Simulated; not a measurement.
**BN: interstitial H**

Aim: put interstitial H into a supercell of BN (F-43m host), relax it, and see where its spin, its levels and any extra charge sit.

Computed with an electronic-structure code (DFT PBE, scalar-relativistic, plane waves, PAW, unless a step's input says otherwise).

### 1 Starting point

Symmetry: F-43m, No. 216, cubic system. Conventional cell: a = 3.626 Å, b = 3.626 Å, c = 3.626 Å, α = 90.00°, β = 90.00°, γ = 90.00°. Around B (site symmetry -43m) lie 4 N at 1.57 Å. N (site symmetry -43m) has 4 B at 1.57 Å in its first shell of neighbours.

Coordinates:

```cif
data_structure
_symmetry_space_group_name_H-M 'P 1'
_symmetry_Int_Tables_number 1
_cell_length_a 7.6919
_cell_length_b 7.6919
_cell_length_c 7.6919
_cell_angle_alpha 60.000
_cell_angle_beta 60.000
_cell_angle_gamma 60.000
_cell_volume 321.80
loop_
_atom_site_label
_atom_site_type_symbol
_atom_site_fract_x
_atom_site_fract_y
_atom_site_fract_z
_atom_site_occupancy
B1 B 0.00000 0.00000 0.00000 1
B2 B 0.00000 0.00000 0.33333 1
B3 B 0.00000 0.00000 0.66667 1
B4 B 0.00000 0.33333 0.00000 1
B5 B 0.00000 0.33333 0.33333 1
B6 B 0.00000 0.33333 0.66667 1
B7 B 0.00000 0.66667 0.00000 1
B8 B 0.00000 0.66667 0.33333 1
B9 B 0.00000 0.66667 0.66667 1
B10 B 0.33333 0.00000 0.00000 1
B11 B 0.33333 0.00000 0.33333 1
B12 B 0.33333 0.00000 0.66667 1
B13 B 0.33333 0.33333 0.00000 1
B14 B 0.33333 0.33333 0.33333 1
B15 B 0.33333 0.33333 0.66667 1
B16 B 0.33333 0.66667 0.00000 1
B17 B 0.33333 0.66667 0.33333 1
B18 B 0.33333 0.66667 0.66667 1
B19 B 0.66667 0.00000 0.00000 1
B20 B 0.66667 0.00000 0.33333 1
B21 B 0.66667 0.00000 0.66667 1
B22 B 0.66667 0.33333 0.00000 1
B23 B 0.66667 0.33333 0.33333 1
B24 B 0.66667 0.33333 0.66667 1
B25 B 0.66667 0.66667 0.00000 1
B26 B 0.66667 0.66667 0.33333 1
B27 B 0.66667 0.66667 0.66667 1
N1 N 0.25000 0.25000 0.25000 1
N2 N 0.25000 0.25000 0.58333 1
N3 N 0.25000 0.25000 0.91667 1
N4 N 0.25000 0.58333 0.25000 1
N5 N 0.25000 0.58333 0.58333 1
N6 N 0.25000 0.58333 0.91667 1
N7 N 0.25000 0.91667 0.25000 1
N8 N 0.25000 0.91667 0.58333 1
N9 N 0.25000 0.91667 0.91667 1
N10 N 0.58333 0.25000 0.25000 1
N11 N 0.58333 0.25000 0.58333 1
N12 N 0.58333 0.25000 0.91667 1
N13 N 0.58333 0.58333 0.25000 1
N14 N 0.58333 0.58333 0.58333 1
N15 N 0.58333 0.58333 0.91667 1
N16 N 0.58333 0.91667 0.25000 1
N17 N 0.58333 0.91667 0.58333 1
N18 N 0.58333 0.91667 0.91667 1
N19 N 0.91667 0.25000 0.25000 1
N20 N 0.91667 0.25000 0.58333 1
N21 N 0.91667 0.25000 0.91667 1
N22 N 0.91667 0.58333 0.25000 1
N23 N 0.91667 0.58333 0.58333 1
N24 N 0.91667 0.58333 0.91667 1
N25 N 0.91667 0.91667 0.25000 1
N26 N 0.91667 0.91667 0.58333 1
N27 N 0.91667 0.91667 0.91667 1
```

The runs take a perfect supercell of 54 atoms; the defect goes to fractional position (0.750, 0.083, 0.083).

### 2 The perfect supercell

Contents of input.yaml:

```yaml
crystal:
  lattice:
    - [0.0, 5.439003, 5.439003]
    - [5.439003, 0.0, 5.439003]
    - [5.439003, 5.439003, 0.0]
  atoms:
    - { symbol: B, position: [0.0, 0.0, 0.0] }
    - { symbol: B, position: [0.0, 0.0, 0.333333] }
    - { symbol: B, position: [0.0, 0.0, 0.666667] }
    - { symbol: B, position: [0.0, 0.333333, 0.0] }
    - { symbol: B, position: [0.0, 0.333333, 0.333333] }
    - { symbol: B, position: [0.0, 0.333333, 0.666667] }
    - { symbol: B, position: [0.0, 0.666667, 0.0] }
    - { symbol: B, position: [0.0, 0.666667, 0.333333] }
    - { symbol: B, position: [0.0, 0.666667, 0.666667] }
    - { symbol: B, position: [0.333333, 0.0, 0.0] }
    - { symbol: B, position: [0.333333, 0.0, 0.333333] }
    - { symbol: B, position: [0.333333, 0.0, 0.666667] }
    - { symbol: B, position: [0.333333, 0.333333, 0.0] }
    - { symbol: B, position: [0.333333, 0.333333, 0.333333] }
    - { symbol: B, position: [0.333333, 0.333333, 0.666667] }
    - { symbol: B, position: [0.333333, 0.666667, 0.0] }
    - { symbol: B, position: [0.333333, 0.666667, 0.333333] }
    - { symbol: B, position: [0.333333, 0.666667, 0.666667] }
    - { symbol: B, position: [0.666667, 0.0, 0.0] }
    - { symbol: B, position: [0.666667, 0.0, 0.333333] }
    - { symbol: B, position: [0.666667, 0.0, 0.666667] }
    - { symbol: B, position: [0.666667, 0.333333, 0.0] }
    - { symbol: B, position: [0.666667, 0.333333, 0.333333] }
    - { symbol: B, position: [0.666667, 0.333333, 0.666667] }
    - { symbol: B, position: [0.666667, 0.666667, 0.0] }
    - { symbol: B, position: [0.666667, 0.666667, 0.333333] }
    - { symbol: B, position: [0.666667, 0.666667, 0.666667] }
    - { symbol: "N", position: [0.25, 0.25, 0.25] }
    - { symbol: "N", position: [0.25, 0.25, 0.583333] }
    - { symbol: "N", position: [0.25, 0.25, 0.916667] }
    - { symbol: "N", position: [0.25, 0.583333, 0.25] }
    - { symbol: "N", position: [0.25, 0.583333, 0.583333] }
    - { symbol: "N", position: [0.25, 0.583333, 0.916667] }
    - { symbol: "N", position: [0.25, 0.916667, 0.25] }
    - { symbol: "N", position: [0.25, 0.916667, 0.583333] }
    - { symbol: "N", position: [0.25, 0.916667, 0.916667] }
    - { symbol: "N", position: [0.583333, 0.25, 0.25] }
    - { symbol: "N", position: [0.583333, 0.25, 0.583333] }
    - { symbol: "N", position: [0.583333, 0.25, 0.916667] }
    - { symbol: "N", position: [0.583333, 0.583333, 0.25] }
    - { symbol: "N", position: [0.583333, 0.583333, 0.583333] }
    - { symbol: "N", position: [0.583333, 0.583333, 0.916667] }
    - { symbol: "N", position: [0.583333, 0.916667, 0.25] }
    - { symbol: "N", position: [0.583333, 0.916667, 0.583333] }
    - { symbol: "N", position: [0.583333, 0.916667, 0.916667] }
    - { symbol: "N", position: [0.916667, 0.25, 0.25] }
    - { symbol: "N", position: [0.916667, 0.25, 0.583333] }
    - { symbol: "N", position: [0.916667, 0.25, 0.916667] }
    - { symbol: "N", position: [0.916667, 0.583333, 0.25] }
    - { symbol: "N", position: [0.916667, 0.583333, 0.583333] }
    - { symbol: "N", position: [0.916667, 0.583333, 0.916667] }
    - { symbol: "N", position: [0.916667, 0.916667, 0.25] }
    - { symbol: "N", position: [0.916667, 0.916667, 0.583333] }
    - { symbol: "N", position: [0.916667, 0.916667, 0.916667] }
basis:
  ecutwfc: 420
  fft_grid_basis: typed
kpoints:
  mp_grid: { grid: [2, 2, 2] }
hamiltonian:
  xc: pbe
  pseudopotentials: { kind: paw }
scf:
  occupations: { method: gaussian, width: 0.05 }
output:
  forces: true
  stress: false
  eigenvalues: true
  bader: false
  write_density: true
  volumetric_format: npy
```

Started as:

```sh
$ dft run input.yaml --threads 4 --pin off --max-ram 10240MiB --backend cpu --events-out ev --progress --plain --runs-dir out
```

The log of the run (excerpt; [...] marks lines left out):

```text
Warning: the atoms were moved onto the symmetric positions of the space group found under crystal.symmetry.tolerance 1.0e-5 (fractional; no operation is sought that the atoms, as they stand in a round, miss by more than twice it, and no atom is moved by as much as it), and the run uses [...]
Warning: RAYON_NUM_THREADS=4 ignored (pool sized by the plan → 4); use --threads N
[...]
Pseudopotentials: kind: paw
Pseudopotential: B, paw, valence charge 3, recommended cutoff 420 eV (normal), B.paw
Pseudopotential: N, paw, valence charge 5, recommended cutoff 420 eV (normal), N.paw
Functional definition: PBE
[...]
Crystal: 54 atoms, lattice volume = 321.801 Å³
Basis set: ecut = 420 eV, 6231 PW (Γ), exchange–correlation on 108×108×108 points (8 copies of the dense FFT grid, shifted against one another)
[...]
k-points: 3 of 8
[...]
SCF iter   1: F=—  HF=-14641.335660 eV  |F-HF|=—  |Δ(HF+E_count)|=         —  Δρ=1.77e-3  dr2=6.35e-3  ethr=1.77e-3  ⟨swp⟩=5.0  Hψ=1925  notcnv=0  defer=96
[...]
SCF iter   6: F=-14641.340486 eV  HF=-14641.340486 eV  |F-HF|=5.69e-10  |Δ(HF+E_count)|=   2.95e-8  Δρ=4.11e-7  dr2=2.34e-10  ethr=1.09e-11  ⟨swp⟩=1.0  Hψ=1054  notcnv=0
[...]
SCF converged after 6 iterations
Free energy (F): -14641.340486 eV
[...]
E sigma→0 (E₀):  -14641.340486 eV
Fermi energy:    13.266240 eV
[...]
--- Forces (eV/Å), atoms counted from 1 ---
  atom   1  B     -0.00000000     0.00000000     0.00000000
  atom   2  B     -0.00000000     0.00000000     0.00000000
  atom   3  B     -0.00000000     0.00000000    -0.00000000
  atom   4  B     -0.00000000     0.00000000    -0.00000000
  atom   5  B     -0.00000000     0.00000000    -0.00000000
  atom   6  B     -0.00000000     0.00000000    -0.00000000
  atom   7  B     -0.00000000    -0.00000000    -0.00000000
  atom   8  B     -0.00000000     0.00000000    -0.00000000
[...]
--- Band table (eV) ---
[...]
```

Run time: 1.9 s. Hardware: 4 threads of Arm Neoverse V2, shared host; peak memory 1 GiB.

### 3 Relaxing the defect cell

Atoms within 3.2 Å of the site are nudged at random by about 0.03 Å, and the nearest get small starting moments, so that symmetry and spin can break.

Contents of input.yaml:

```yaml
crystal:
  lattice:
    - [0.0, 5.439003, 5.439003]
    - [5.439003, 0.0, 5.439003]
    - [5.439003, 5.439003, 0.0]
  atoms:
    - { symbol: B, position: [-0.0007079909, 0.0044357388, -0.0054502846], spin: 0.5 }
    - { symbol: B, position: [-0.0008337132, 0.0050001504, 0.3321976249] }
    - { symbol: B, position: [0.002691266, 0.002899037, 0.6642593916] }
    - { symbol: B, position: [0.0035787574, 0.3379621353, -0.0050857724] }
    - { symbol: B, position: [0.0, 0.333333, 0.333333] }
    - { symbol: B, position: [0.000594845, 0.3366332667, 0.6649248319] }
    - { symbol: B, position: [0.0041043204, 0.6723385968, -0.002986131] }
    - { symbol: B, position: [0.0028129871, 0.6678530642, 0.3289512773] }
    - { symbol: B, position: [0.0, 0.666667, 0.666667] }
    - { symbol: B, position: [0.333333, 0.0, 0.0] }
    - { symbol: B, position: [0.3407412653, -0.0030525785, 0.3315746015] }
    - { symbol: B, position: [0.333333, 0.0, 0.666667] }
    - { symbol: B, position: [0.3412950583, 0.3254748679, 0.0036609104] }
    - { symbol: B, position: [0.3334148411, 0.3256947763, 0.3413955818] }
    - { symbol: B, position: [0.333333, 0.333333, 0.666667] }
    - { symbol: B, position: [0.333333, 0.666667, 0.0] }
    - { symbol: B, position: [0.333333, 0.666667, 0.333333] }
    - { symbol: B, position: [0.333333, 0.666667, 0.666667] }
    - { symbol: B, position: [0.6706370503, 0.0015382392, -0.0028813129], spin: 0.5 }
    - { symbol: B, position: [0.6684101079, -0.0040213365, 0.3398557611], spin: 0.5 }
    - { symbol: B, position: [0.666667, 0.0, 0.666667] }
    - { symbol: B, position: [0.6673447755, 0.3345662746, 0.0006048075], spin: 0.5 }
    - { symbol: B, position: [0.6728923594, 0.3360017661, 0.3334667367] }
    - { symbol: B, position: [0.6639032197, 0.3366212831, 0.6711625529] }
    - { symbol: B, position: [0.666667, 0.666667, 0.0] }
    - { symbol: B, position: [0.6682738077, 0.6702907464, 0.3385637324] }
    - { symbol: B, position: [0.666667, 0.666667, 0.666667] }
    - { symbol: "N", position: [0.2416061726, 0.26030168, 0.2477621526] }
    - { symbol: "N", position: [0.25, 0.25, 0.583333] }
    - { symbol: "N", position: [0.25, 0.25, 0.916667] }
    - { symbol: "N", position: [0.25, 0.583333, 0.25] }
    - { symbol: "N", position: [0.25, 0.583333, 0.583333] }
    - { symbol: "N", position: [0.25, 0.583333, 0.916667] }
    - { symbol: "N", position: [0.25, 0.916667, 0.25] }
    - { symbol: "N", position: [0.25, 0.916667, 0.583333] }
    - { symbol: "N", position: [0.25, 0.916667, 0.916667] }
    - { symbol: "N", position: [0.5897545414, 0.2466062273, 0.2553912247] }
    - { symbol: "N", position: [0.583333, 0.25, 0.583333] }
    - { symbol: "N", position: [0.5815504929, 0.2459946707, 0.9132251577] }
    - { symbol: "N", position: [0.583333, 0.583333, 0.25] }
    - { symbol: "N", position: [0.583333, 0.583333, 0.583333] }
    - { symbol: "N", position: [0.583333, 0.583333, 0.916667] }
    - { symbol: "N", position: [0.5845378071, 0.9162985585, 0.2497645519] }
    - { symbol: "N", position: [0.583333, 0.916667, 0.583333] }
    - { symbol: "N", position: [0.5816158277, 0.9123139933, 0.9225145675] }
    - { symbol: "N", position: [0.9177640473, 0.2495754041, 0.247996377] }
    - { symbol: "N", position: [0.906635355, 0.2548491508, 0.5859936177] }
    - { symbol: "N", position: [0.9095264845, 0.2505918383, 0.9266992511] }
    - { symbol: "N", position: [0.9084684408, 0.5781114456, 0.2629551255] }
    - { symbol: "N", position: [0.916667, 0.583333, 0.583333] }
    - { symbol: "N", position: [0.916667, 0.583333, 0.916667] }
    - { symbol: "N", position: [0.9199328159, 0.9184317202, 0.2454472291] }
    - { symbol: "N", position: [0.916667, 0.916667, 0.583333] }
    - { symbol: "N", position: [0.9184937406, 0.9089777417, 0.9192031081] }
    - { symbol: H, position: [0.7548516619, 0.0842116305, 0.0855530146], spin: 0.5 }
magnetization:
  spin_polarized: true
basis:
  ecutwfc: 420
  fft_grid_basis: typed
kpoints:
  mp_grid: { grid: [2, 2, 2] }
hamiltonian:
  xc: pbe
  pseudopotentials: { kind: paw }
scf:
  occupations: { method: gaussian, width: 0.05 }
output:
  forces: true
  stress: false
  eigenvalues: false
  bader: false
  write_density: false
  volumetric_format: npy
  populations: true
relax:
  adjacent_minimum: "off"
  max_steps: 30
  f_tol: 0.05
```

Started as:

```sh
$ dft run input.yaml --threads 4 --pin off --max-ram 10240MiB --backend cpu --events-out ev --progress --plain --runs-dir out
```

The log of the run:

```text
settings of this run that can trade accuracy for cost: output.eigenvalues: false. Do not mix this run's numbers with those of runs without the same settings; the input reference describes each key
Warning: RAYON_NUM_THREADS=4 ignored (pool sized by the plan → 4); use --threads N
Engine: dft, aarch64-unknown-linux-gnu
Pseudopotentials: kind: paw
Pseudopotential: B, paw, valence charge 3, recommended cutoff 420 eV (normal), B.paw
Pseudopotential: N, paw, valence charge 5, recommended cutoff 420 eV (normal), N.paw
Pseudopotential: H, paw, valence charge 1, recommended cutoff 420 eV (normal), H.paw
Functional definition: PBE
  parameter kappa = 0.804
  parameter beta = 0.06672455060314922
  exchange = pbe_x(kappa = kappa, mu = beta*pi^2/3)
  correlation = pbe_c(beta = beta)
Crystal: 55 atoms, lattice volume = 321.801 Å³
Basis set: ecut = 420 eV, 6231 PW (Γ), exchange–correlation on 108×108×108 points (8 copies of the dense FFT grid, shifted against one another)
Bands: 165, of which v1, the nominal top of the filled ones, is band 109 counted from 1 (108 counted from 0)
Symmetry: 1 space group operations
Space group: P1 (ITA 1), of the structure as read, at distance tolerance 6.9e-5 Å
Magnetic group: BNS 1.1 (UNI 1), of the structure as read, at distance tolerance 6.9e-5 Å
k-points: 8
Non-local potential: B, projectors of the file, l = 0: 2, l = 1: 2, l = 2: 1
Non-local potential: N, projectors of the file, l = 0: 2, l = 1: 2, l = 2: 1
Non-local potential: H, projectors of the file, l = 0: 2, l = 1: 1
PAW form: soft (Blöchl's): semilocal exchange-correlation on the pseudo side does not see the compensation charge
PAW one-centre angular grid: B, 110 points (default); XC on 64 Gauss nodes
PAW one-centre angular grid: N, 110 points (default); XC on 64 Gauss nodes
PAW one-centre angular grid: H, 110 points (default); XC on 64 Gauss nodes
Initial density: superposition of atomic densities (chi_scale 0.1, normalization cell, long waves kept (reshape's long-wave potential 0.03 eV rms))
Starting moments: Σ|m| = 2.5 μB on 5 of 55 sites
Initial wavefunctions: pseudopotential atomic-orbital guess
Functional: x = pbe(κ = 0.804, μ = 0.2195149727645171), c = pbe(β = 0.06672455060314922)
SCF iter   1: F=—  HF=-14667.950196 eV  |F-HF|=—  |Δ(HF+E_count)|=         —  Δρ=7.26e-2 (↑7.26e-2 ↓7.20e-2)  dr2=5.40e1  dr2_m=2.02e-1  M=1.000 μB ∫|m|=1.087 μB  β_m=0.30  ethr=3.10e-3  ⟨swp⟩=5.9  Hψ=10614  notcnv=0  defer=470
preconditioner: auto → Resta (q_TF=auto, 2.555 Å⁻¹)  ε∞=3.8  [insulator: Δε(μ)=0.609 eV  Ē_g=18.118 eV  σ=0.050 eV  W_gap=1.00  n_scr=88 (ndim 8)  ℏωp=30.5 eV  f_vac=0.000  D(μ)=0.00/eV (n_scr^D=0)  ε∞_Penn≈3.8]
spin=Collinear: Resta preconditioning applied to the charge; magnetization (m = ρ↑ − ρ↓) channel mixes plain (no charge-response kernel on spin).
SCF iter   2: F=—  HF=-14656.400388 eV  |F-HF|=—  |Δ(HF+E_count)|=    1.15e1  Δρ=4.51e-2 (↑4.51e-2 ↓4.49e-2)  dr2=1.96e1  dr2_m=1.07e-1  M=1.000 μB ∫|m|=1.062 μB  β_m=0.30  ethr=3.10e-3  ⟨swp⟩=2.0  Hψ=4619  notcnv=0  defer=810
SCF iter   3: F=—  HF=-14651.089510 eV  |F-HF|=—  |Δ(HF+E_count)|=    5.31e0  Δρ=2.06e-2 (↑1.98e-2 ↓2.06e-2)  dr2=2.92e0  dr2_m=5.41e-2  M=1.000 μB ∫|m|=1.048 μB  β_m=0.30  ethr=3.10e-3  ⟨swp⟩=2.2  Hψ=3664  notcnv=0  defer=810
SCF iter   4: F=—  HF=-14650.594048 eV  |F-HF|=—  |Δ(HF+E_count)|=   4.95e-1  Δρ=4.22e-3 (↑4.16e-3 ↓4.22e-3)  dr2=3.19e-2  dr2_m=2.95e-2  M=1.000 μB ∫|m|=1.038 μB  β_m=0.30  ethr=1.35e-3  ⟨swp⟩=3.0  Hψ=4792  notcnv=0  defer=810
SCF iter   5: F=—  HF=-14650.636566 eV  |F-HF|=—  |Δ(HF+E_count)|=   4.25e-2  Δρ=3.18e-3 (↑3.18e-3 ↓3.14e-3)  dr2=1.64e-2  dr2_m=1.72e-2  M=1.000 μB ∫|m|=1.032 μB  β_m=0.30  ethr=1.47e-5  ⟨swp⟩=2.0  Hψ=3167  notcnv=0  defer=810
SCF iter   6: F=—  HF=-14650.674380 eV  |F-HF|=—  |Δ(HF+E_count)|=   3.78e-2  Δρ=1.90e-3 (↑1.87e-3 ↓1.90e-3)  dr2=4.29e-4  dr2_m=1.02e-2  M=1.000 μB ∫|m|=1.028 μB  β_m=0.30  ethr=7.55e-6  ⟨swp⟩=2.0  Hψ=3660  notcnv=0  defer=810
[... 125 lines left out ...]
    - { symbol: N, position: [0.2504111948479136, 0.25022189437380066, 0.2504518825300894] }
    - { symbol: N, position: [0.2503436698851014, 0.2502283409465071, 0.5838160808237884] }
    - { symbol: N, position: [0.2503468209541666, 0.2502361930854362, 0.9171951406833815] }
    - { symbol: N, position: [0.25035488013224694, 0.5834919716351458, 0.2505603983484418] }
    - { symbol: N, position: [0.25037930813329873, 0.5835212314685752, 0.5838697314844856] }
    - { symbol: N, position: [0.2503569211475208, 0.58350796368254, 0.9171766048749097] }
    - { symbol: N, position: [0.2503402158049346, 0.9168755871723284, 0.2505830106431559] }
    - { symbol: N, position: [0.25032821996018456, 0.9169089265453982, 0.5838251032178858] }
    - { symbol: N, position: [0.2511374222877729, 0.9166086447590998, 0.9169329249571352] }
    - { symbol: N, position: [0.5805993685261834, 0.25326353097849247, 0.2536431243384624] }
    - { symbol: N, position: [0.5837128015867621, 0.2501598337379652, 0.5838620305603824] }
    - { symbol: N, position: [0.5806299949873186, 0.2532651424183449, 0.914065944731852] }
    - { symbol: N, position: [0.5837159719211069, 0.5835045060497979, 0.25059869920840894] }
    - { symbol: N, position: [0.5836938510471094, 0.5834728557028569, 0.5838912067126213] }
    - { symbol: N, position: [0.5833673781277977, 0.5843045136418035, 0.9169723289363512] }
    - { symbol: N, position: [0.5805750338812219, 0.913786418788421, 0.2536730344417434] }
    - { symbol: N, position: [0.5833276649126415, 0.916574795313567, 0.5847621030946338] }
    - { symbol: N, position: [0.5833838929809289, 0.9165536017129018, 0.9169625001906238] }
    - { symbol: N, position: [0.9170751095113353, 0.2501338137192738, 0.2505098002907332] }
    - { symbol: N, position: [0.9170154945587228, 0.25017646422452894, 0.5839174229539756] }
    - { symbol: N, position: [0.9201461792904246, 0.2533712974767186, 0.9140771157904967] }
    - { symbol: N, position: [0.9170272542925579, 0.5835597329696638, 0.250532679452801] }
    - { symbol: N, position: [0.917054460721592, 0.5834481172553354, 0.583918096207623] }
    - { symbol: N, position: [0.9170526871303094, 0.5834703866270557, 0.9172579509971642] }
    - { symbol: N, position: [0.920130118476385, 0.9136157378132108, 0.2538225558460506] }
    - { symbol: N, position: [0.9170678582325397, 0.9168442849816668, 0.5838810135272992] }
    - { symbol: N, position: [0.9201605663863647, 0.9136765465095608, 0.9139954528747287] }
    - { symbol: H, position: [0.7508946268837815, 0.08321925406046998, 0.08374247742896662] }
--- Löwdin populations: 55 sites ---
  site symbol       q [e]    m [muB]
     0      B      2.7197     0.0066
     1      B      2.6924     0.0057
     2      B      2.6925     0.0057
     3      B      2.6924     0.0057
     4      B      2.6899     0.0014
     5      B      2.6925     0.0057
     6      B      2.6923     0.0057
     7      B      2.6923     0.0057
     8      B      2.6880     0.0011
     9      B      2.6886     0.0015
    10      B      2.6924     0.0056
    11      B      2.6887     0.0015
    12      B      2.6924     0.0056
    13      B      2.6924     0.0056
    14      B      2.6881     0.0011
    15      B      2.6886     0.0015
    16      B      2.6880     0.0011
    17      B      2.6880     0.0011
    18      B      2.7193     0.0065
    19      B      2.7190     0.0064
    20      B      2.6885     0.0015
    21      B      2.7192     0.0065
    22      B      2.6923     0.0056
    23      B      2.6924     0.0056
    24      B      2.6886     0.0015
    25      B      2.6923     0.0056
    26      B      2.6886     0.0015
    27      N      5.2864     0.0046
    28      N      5.2819     0.0018
    29      N      5.2818     0.0018
    30      N      5.2817     0.0018
    31      N      5.2829     0.0004
    32      N      5.2817     0.0018
    33      N      5.2818     0.0018
    34      N      5.2818     0.0018
    35      N      5.2821     0.0155
    36      N      5.2801     0.0507
    37      N      5.2817     0.0018
    38      N      5.2802     0.0509
    39      N      5.2818     0.0018
    40      N      5.2818     0.0018
    41      N      5.2820     0.0150
    42      N      5.2802     0.0510
    43      N      5.2820     0.0148
    44      N      5.2820     0.0150
    45      N      5.2864     0.0047
    46      N      5.2864     0.0047
    47      N      5.2800     0.0518
    48      N      5.2863     0.0047
    49      N      5.2817     0.0018
    50      N      5.2818     0.0018
    51      N      5.2801     0.0517
    52      N      5.2818     0.0018
    53      N      5.2799     0.0519
    54      H      0.8333     0.4574
  spilling = 0.003637 (of n_electrons = 217.000000)
settings of this run that can trade accuracy for cost: output.eigenvalues: false. Do not mix this run's numbers with those of runs without the same settings; the input reference describes each key
```

It took 44 s on 4 threads of Arm Neoverse V2, shared host; peak memory 1.8 GiB.

```csv
step,energy from step 1 (eV),largest force component (eV/Å)
1,0.000,3.179
2,-1.035,1.422
3,-1.332,0.031
4,-1.332,0.031
```

(Continued in part 2 of 4.)
